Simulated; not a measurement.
# CmBi: a sweep of the smearing

Aim: hold CmBi and all else fixed and vary the smearing, to see how far energy and properties move.

Method: DFT, PBE, all-electron LAPW, scalar-relativistic.

1 further run of the same task is left out (it didn't finish).

### Step 1. The starting structure

Symmetry: Fm-3m, No. 225, cubic system. Conventional cell: a = 6.328 Å, b = 6.328 Å, c = 6.328 Å, α = 90.00°, β = 90.00°, γ = 90.00°. Cm (site symmetry m-3m) is surrounded by 6 Bi at 3.16 Å. Around Bi (site symmetry m-3m) lie 6 Cm at 3.16 Å.

As a file:

```
CELL_PARAMETERS angstrom
0.00000 3.16400 3.16400
3.16400 0.00000 3.16400
3.16400 3.16400 0.00000
ATOMIC_POSITIONS crystal
Cm 0.50000 0.50000 0.50000
Bi 0.00000 0.00000 0.00000
```

The cell comes from a crystallographic database entry that wasn't checked; take it as a given geometry, which may be far from equilibrium.

Atoms are numbered in the order of the input: Cm1, Bi2.

### Step 2. With Methfessel–Paxton smearing of 0.2 eV

The input, input.yaml:

```yaml
crystal:
  lattice:
    - [0.0, 3.164, 3.164]
    - [3.164, 0.0, 3.164]
    - [3.164, 3.164, 0.0]
  atoms:
    - { symbol: Cm, position: [0.5, 0.5, 0.5], spin: 7.0 }
    - { symbol: Bi, position: [0.0, 0.0, 0.0] }
magnetization:
  spin_polarized: true
kpoints:
  mp_grid: { grid: [11, 11, 11] }
scf:
  occupations: { method: methfessel_paxton, width: 0.2 }
hamiltonian:
  xc: pbe
  pseudopotentials: { kind: all_electron, lapw: { basis_error: 0.001 } }
output:
  forces: true
  stress: true
  eigenvalues: true
```

The log of the run (excerpt; [...] marks lines left out):

```text
LAPW: plane waves up to 7.517 Å⁻¹, error target 1.0e-3 eV per atom; small_component_spin mean_spin; Bi in spheres of 1.529 Å, 37 of its electrons in bands, Dirac shells []; Cm in spheres of 1.635 Å, 34 of its electrons in bands, Dirac shells []
[...]
Pseudopotentials: kind: all_electron
Pseudopotential: Cm, LAPW, valence charge 34, Koelling and Harmon's equation, gaussian nucleus
Pseudopotential: Bi, LAPW, valence charge 37, Koelling and Harmon's equation, gaussian nucleus
Functional definition: PBE
[...]
Crystal: 2 atoms, lattice volume = 63.349 Å³
Basis set: ecut = 215.27034102186764 eV, 459 PW (Γ), exchange–correlation at level 2
Bands: 47, of which v1, the nominal top of the filled ones, is band 36 counted from 1 (35 counted from 0)
Symmetry: 48 space group operations
Space group: Fm-3m (ITA 225), of the structure as read, at distance tolerance 4.0e-5 Å
Magnetic group: BNS 225.116 (UNI 1618), of the structure as read, at distance tolerance 4.0e-5 Å
k-points: 56 of 1331
[...]
Starting moments: Σ|m| = 7 μB on 1 of 2 sites
[...]
SCF iter   1: F=—  HF=-1434690.397264 eV  |F-HF|=—  |Δ(HF+E_count)|=         —  Δρ=9.15e-3 (↑7.22e-3 ↓9.15e-3)  dr2=3.46e-1  dr2_m=9.87e-4  M=6.981 μB ∫|m|=7.101 μB  β_m=0.30  ethr=4.87e-4  ⟨swp⟩=2.3  Hψ=32195  notcnv=0
[...]
spin=Collinear: Kerker preconditioning applied to the charge; magnetization (m = ρ↑ − ρ↓) channel mixes plain (no charge-response kernel on spin).
[...]
the basis was enlarged: its passes take 500.3 KiB over the memory plan, 2 of 2 planned eigensolver slots
[...]
iteration 9: the input's own smearing fills from here on; a Gaussian of 0.2 eV has filled iterations ahead of it
[...]
SCF iter  18: F=-1434690.422029 eV  HF=-1434690.422029 eV  |F-HF|=2.33e-9  |Δ(HF+E_count)|=   2.49e-8  S|Δr|=    0.00e0  Δρ=1.38e-6 (↑9.76e-7 ↓1.38e-6)  dr2=5.86e-9  dr2_m=2.36e-10  M=7.021 μB ∫|m|=7.150 μB  ethr=4.42e-11  ⟨swp⟩=3.0  Hψ=16565  notcnv=0
[...]
this state was not tested for a lower state beside it, because cold or Methfessel-Paxton smearing, or corrected tetrahedra, fill the levels in a way that the test cannot read (fill_not_monotonic; see scf.lower_state_search)
SCF converged after 18 iterations
Magnetization: 7.0213 μB (39.0107 up, 31.9893 down)
Absolute magnetization: 7.1500 μB (∫|ρ↑−ρ↓|)
Spin contamination: 0.0347 ħ² per cell (⟨S²⟩ above its minimum at these occupations)
Per-site moments (μB) at R_I (Å): [(6.923125088841154, 1.6351914970943207), (-0.05760069980749449, 1.5288084557584052)]
Free energy (F): -1434690.422029 eV
[...]
E sigma→0 (E₀):  -1434690.425417 eV
Entropy (-TS):   0.013554 eV (6.777 meV/atom)
Fermi energy:    17.291916 eV
[...]
--- Forces (eV/Å), atoms counted from 1 ---
  atom   1  Cm    -0.00000000    -0.00000000    -0.00000000
  atom   2  Bi     0.00000000    -0.00000000     0.00000000
[...]
--- Stress (GPa, compression-positive) ---
        3.320092      -0.000000      -0.000000
       -0.000000       3.320092      -0.000000
       -0.000000      -0.000000       3.320092
  P = ⅓ Tr σ = 3.3201 GPa (33.201 kbar)
--- Band table (eV; the first three rows and the last of 112) ---
[...]
```

Caution: an open 5f shell can settle in several states, and this one may not be the lowest; without spin-orbit coupling the 5f moments are spin alone, and levels and order of states can change in kind.

It took 2.4 min on 1 thread, shared host.

Read from it: pressure 3.32 GPa; no gap; spin moments Cm1 6.92, Bi2 -0.06 μB.

### Step 3. With Fermi–Dirac smearing of 0.15 eV

input.yaml: that of step 2 with these lines changed.

```diff
@@ -13,3 +13,3 @@
 scf:
-  occupations: { method: methfessel_paxton, width: 0.2 }
+  occupations: { method: fermi_dirac, width: 0.15 }
 hamiltonian:
```

The log of the run (excerpt; [...] marks lines left out):

```text
LAPW: plane waves up to 7.517 Å⁻¹, error target 1.0e-3 eV per atom; small_component_spin mean_spin; Bi in spheres of 1.529 Å, 37 of its electrons in bands, Dirac shells []; Cm in spheres of 1.635 Å, 34 of its electrons in bands, Dirac shells []
band count auto-derived: 48 (N_el = 71.0; filled up to band 36; 47 by the electrons, moments and atoms)
[...]
Pseudopotentials: kind: all_electron
Pseudopotential: Cm, LAPW, valence charge 34, Koelling and Harmon's equation, gaussian nucleus
Pseudopotential: Bi, LAPW, valence charge 37, Koelling and Harmon's equation, gaussian nucleus
Functional definition: PBE
[...]
Crystal: 2 atoms, lattice volume = 63.349 Å³
Basis set: ecut = 215.27034102186764 eV, 459 PW (Γ), exchange–correlation at level 2
Bands: 48, of which v1, the nominal top of the filled ones, is band 36 counted from 1 (35 counted from 0)
Symmetry: 48 space group operations
[...]
SCF converged after 12 iterations
Magnetization: 6.8981 μB (38.9491 up, 32.0509 down)
Absolute magnetization: 7.0793 μB (∫|ρ↑−ρ↓|)
Spin contamination: 0.0580 ħ² per cell (⟨S²⟩ above its minimum at these occupations)
Per-site moments (μB) at R_I (Å): [(6.849846899821685, 1.6351914970943207), (-0.08267378139531445, 1.5288084557584052)]
Free energy (F): -1434690.445450 eV
[...]
E sigma→0 (E₀):  -1434690.413131 eV
Entropy (-TS):   -0.064637 eV (-32.318 meV/atom)
Fermi energy:    17.091713 eV
[...]
--- Forces (eV/Å), atoms counted from 1 ---
  atom   1  Cm    -0.00000000     0.00000000     0.00000000
  atom   2  Bi     0.00000000    -0.00000000    -0.00000000
[...]
--- Stress (GPa, compression-positive) ---
        3.444718      -0.000000       0.000000
       -0.000000       3.444718      -0.000000
        0.000000      -0.000000       3.444718
  P = ⅓ Tr σ = 3.4447 GPa (34.447 kbar)
--- Band table (eV; the first three rows and the last of 112) ---
[...]
```

Caution: an open 5f shell can settle in several states, and this one may not be the lowest; without spin-orbit coupling the 5f moments are spin alone, and levels and order of states can change in kind.

Wall time 96 s (1 thread, shared host).

Result: pressure 3.44 GPa; no gap; spin moments Cm1 6.85, Bi2 -0.08 μB.

### Step 4. With Gaussian smearing of 0.05 eV

input.yaml: that of step 3 with these lines changed.

```diff
@@ -13,3 +13,3 @@
 scf:
-  occupations: { method: fermi_dirac, width: 0.15 }
+  occupations: { method: gaussian, width: 0.05 }
 hamiltonian:
```

The log of the run (excerpt; [...] marks lines left out):

```text
LAPW: plane waves up to 7.517 Å⁻¹, error target 1.0e-3 eV per atom; small_component_spin mean_spin; Bi in spheres of 1.529 Å, 37 of its electrons in bands, Dirac shells []; Cm in spheres of 1.635 Å, 34 of its electrons in bands, Dirac shells []
[...]
Pseudopotentials: kind: all_electron
Pseudopotential: Cm, LAPW, valence charge 34, Koelling and Harmon's equation, gaussian nucleus
Pseudopotential: Bi, LAPW, valence charge 37, Koelling and Harmon's equation, gaussian nucleus
Functional definition: PBE
[...]
Crystal: 2 atoms, lattice volume = 63.349 Å³
Basis set: ecut = 215.27034102186764 eV, 459 PW (Γ), exchange–correlation at level 2
Bands: 47, of which v1, the nominal top of the filled ones, is band 36 counted from 1 (35 counted from 0)
Symmetry: 48 space group operations
Space group: Fm-3m (ITA 225), of the structure as read, at distance tolerance 4.0e-5 Å
[...]
SCF converged after 11 iterations
Magnetization: 6.9919 μB (38.9959 up, 32.0041 down)
Absolute magnetization: 7.1319 μB (∫|ρ↑−ρ↓|)
Spin contamination: 0.0336 ħ² per cell (⟨S²⟩ above its minimum at these occupations)
Per-site moments (μB) at R_I (Å): [(6.900894171543015, 1.6351914970943207), (-0.06330030326840586, 1.5288084557584052)]
Free energy (F): -1434690.423382 eV
[...]
E sigma→0 (E₀):  -1434690.423276 eV
Entropy (-TS):   -0.000212 eV (-0.106 meV/atom)
Fermi energy:    17.202844 eV
[...]
--- Forces (eV/Å), atoms counted from 1 ---
  atom   1  Cm    -0.00000000     0.00000000    -0.00000000
  atom   2  Bi     0.00000000    -0.00000000    -0.00000000
[...]
--- Stress (GPa, compression-positive) ---
        3.432644      -0.000000       0.000000
       -0.000000       3.432644       0.000000
        0.000000       0.000000       3.432644
  P = ⅓ Tr σ = 3.4326 GPa (34.326 kbar)
--- Band table (eV; the first three rows and the last of 112) ---
[...]
```

Caution: an open 5f shell can settle in several states, and this one may not be the lowest; without spin-orbit coupling the 5f moments are spin alone, and levels and order of states can change in kind.

Run time: 89 s. Hardware: 1 thread, shared host.

Read from it: pressure 3.43 GPa; no gap; spin moments Cm1 6.90, Bi2 -0.06 μB.

### Step 5. With Fermi–Dirac smearing of 0.28 eV

input.yaml: that of step 4 with these lines changed.

```diff
@@ -13,3 +13,3 @@
 scf:
-  occupations: { method: gaussian, width: 0.05 }
+  occupations: { method: fermi_dirac, width: 0.28 }
 hamiltonian:
```

The log of the run (excerpt; [...] marks lines left out):

```text
LAPW: plane waves up to 7.517 Å⁻¹, error target 1.0e-3 eV per atom; small_component_spin mean_spin; Bi in spheres of 1.529 Å, 37 of its electrons in bands, Dirac shells []; Cm in spheres of 1.635 Å, 34 of its electrons in bands, Dirac shells []
band count auto-derived: 49 (N_el = 71.0; filled up to band 36; 47 by the electrons, moments and atoms)
[...]
Pseudopotentials: kind: all_electron
Pseudopotential: Cm, LAPW, valence charge 34, Koelling and Harmon's equation, gaussian nucleus
Pseudopotential: Bi, LAPW, valence charge 37, Koelling and Harmon's equation, gaussian nucleus
Functional definition: PBE
[...]
Crystal: 2 atoms, lattice volume = 63.349 Å³
Basis set: ecut = 215.27034102186764 eV, 459 PW (Γ), exchange–correlation at level 2
Bands: 49, of which v1, the nominal top of the filled ones, is band 36 counted from 1 (35 counted from 0)
Symmetry: 48 space group operations
[...]
SCF converged after 13 iterations
Magnetization: 6.7654 μB (38.8827 up, 32.1173 down)
Absolute magnetization: 6.9701 μB (∫|ρ↑−ρ↓|)
Spin contamination: 0.0967 ħ² per cell (⟨S²⟩ above its minimum at these occupations)
Per-site moments (μB) at R_I (Å): [(6.745766331417649, 1.6351914970943207), (-0.09270907117526406, 1.5288084557584052)]
Free energy (F): -1434690.555518 eV
[...]
E sigma→0 (E₀):  -1434690.370297 eV
Entropy (-TS):   -0.370443 eV (-185.221 meV/atom)
Fermi energy:    16.993445 eV
[...]
--- Forces (eV/Å), atoms counted from 1 ---
  atom   1  Cm    -0.00000000     0.00000000     0.00000000
  atom   2  Bi     0.00000000    -0.00000000    -0.00000000
[...]
--- Stress (GPa, compression-positive) ---
        3.778542      -0.000000       0.000000
       -0.000000       3.778542      -0.000000
        0.000000      -0.000000       3.778542
  P = ⅓ Tr σ = 3.7785 GPa (37.785 kbar)
--- Band table (eV; the first three rows and the last of 112) ---
[...]
```

Caution: an open 5f shell can settle in several states, and this one may not be the lowest; without spin-orbit coupling the 5f moments are spin alone, and levels and order of states can change in kind.

Run time: 1.9 min. Hardware: 1 thread, shared host.

In short: pressure 3.78 GPa; no gap; spin moments Cm1 6.75, Bi2 -0.09 μB.

### Step 6. All runs together

| smearing | energy from the first row (meV/atom) | pressure (GPa) | moment Cm1 (μB) | moment Bi2 (μB) | SCF cycles, all passes | time |
| --- | --- | --- | --- | --- | --- | --- |
| Methfessel–Paxton smearing of 0.2 eV | 0.00 | 3.32 | 6.92 | -0.06 | 18 | 2.4 min |
| Fermi–Dirac smearing of 0.15 eV | 6.14 | 3.44 | 6.85 | -0.08 | 12 | 96 s |
| Gaussian smearing of 0.05 eV | 1.07 | 3.43 | 6.90 | -0.06 | 11 | 89 s |
| Fermi–Dirac smearing of 0.28 eV | 27.56 | 3.78 | 6.75 | -0.09 | 13 | 1.9 min |

Energies are those extrapolated to zero smearing.

### Step 7. Summary of results

| quantity | value |
| --- | --- |
| largest change of energy from «Methfessel–Paxton smearing of 0.2 eV» (zero smearing) | 27.6 meV/atom (Fermi–Dirac smearing of 0.28 eV) |
| pressure, lowest to highest (LAPW) | 3.32 to 3.78 GPa |
| largest moment, lowest to highest (LAPW) | 6.75 to 6.92 μB |

Across the runs the energy spans 27.6 meV/atom. The pressure spans 0.46 GPa (LAPW). No U acts on the open f shell, so these are results of the method and may differ from the real material's. The magnetic state is the one reached from the start moments in this cell; it needn't be the ground state. Spin-orbit coupling is left out, though the cell holds Cm; in elements this heavy it can shift bands and gaps by tenths of an eV.
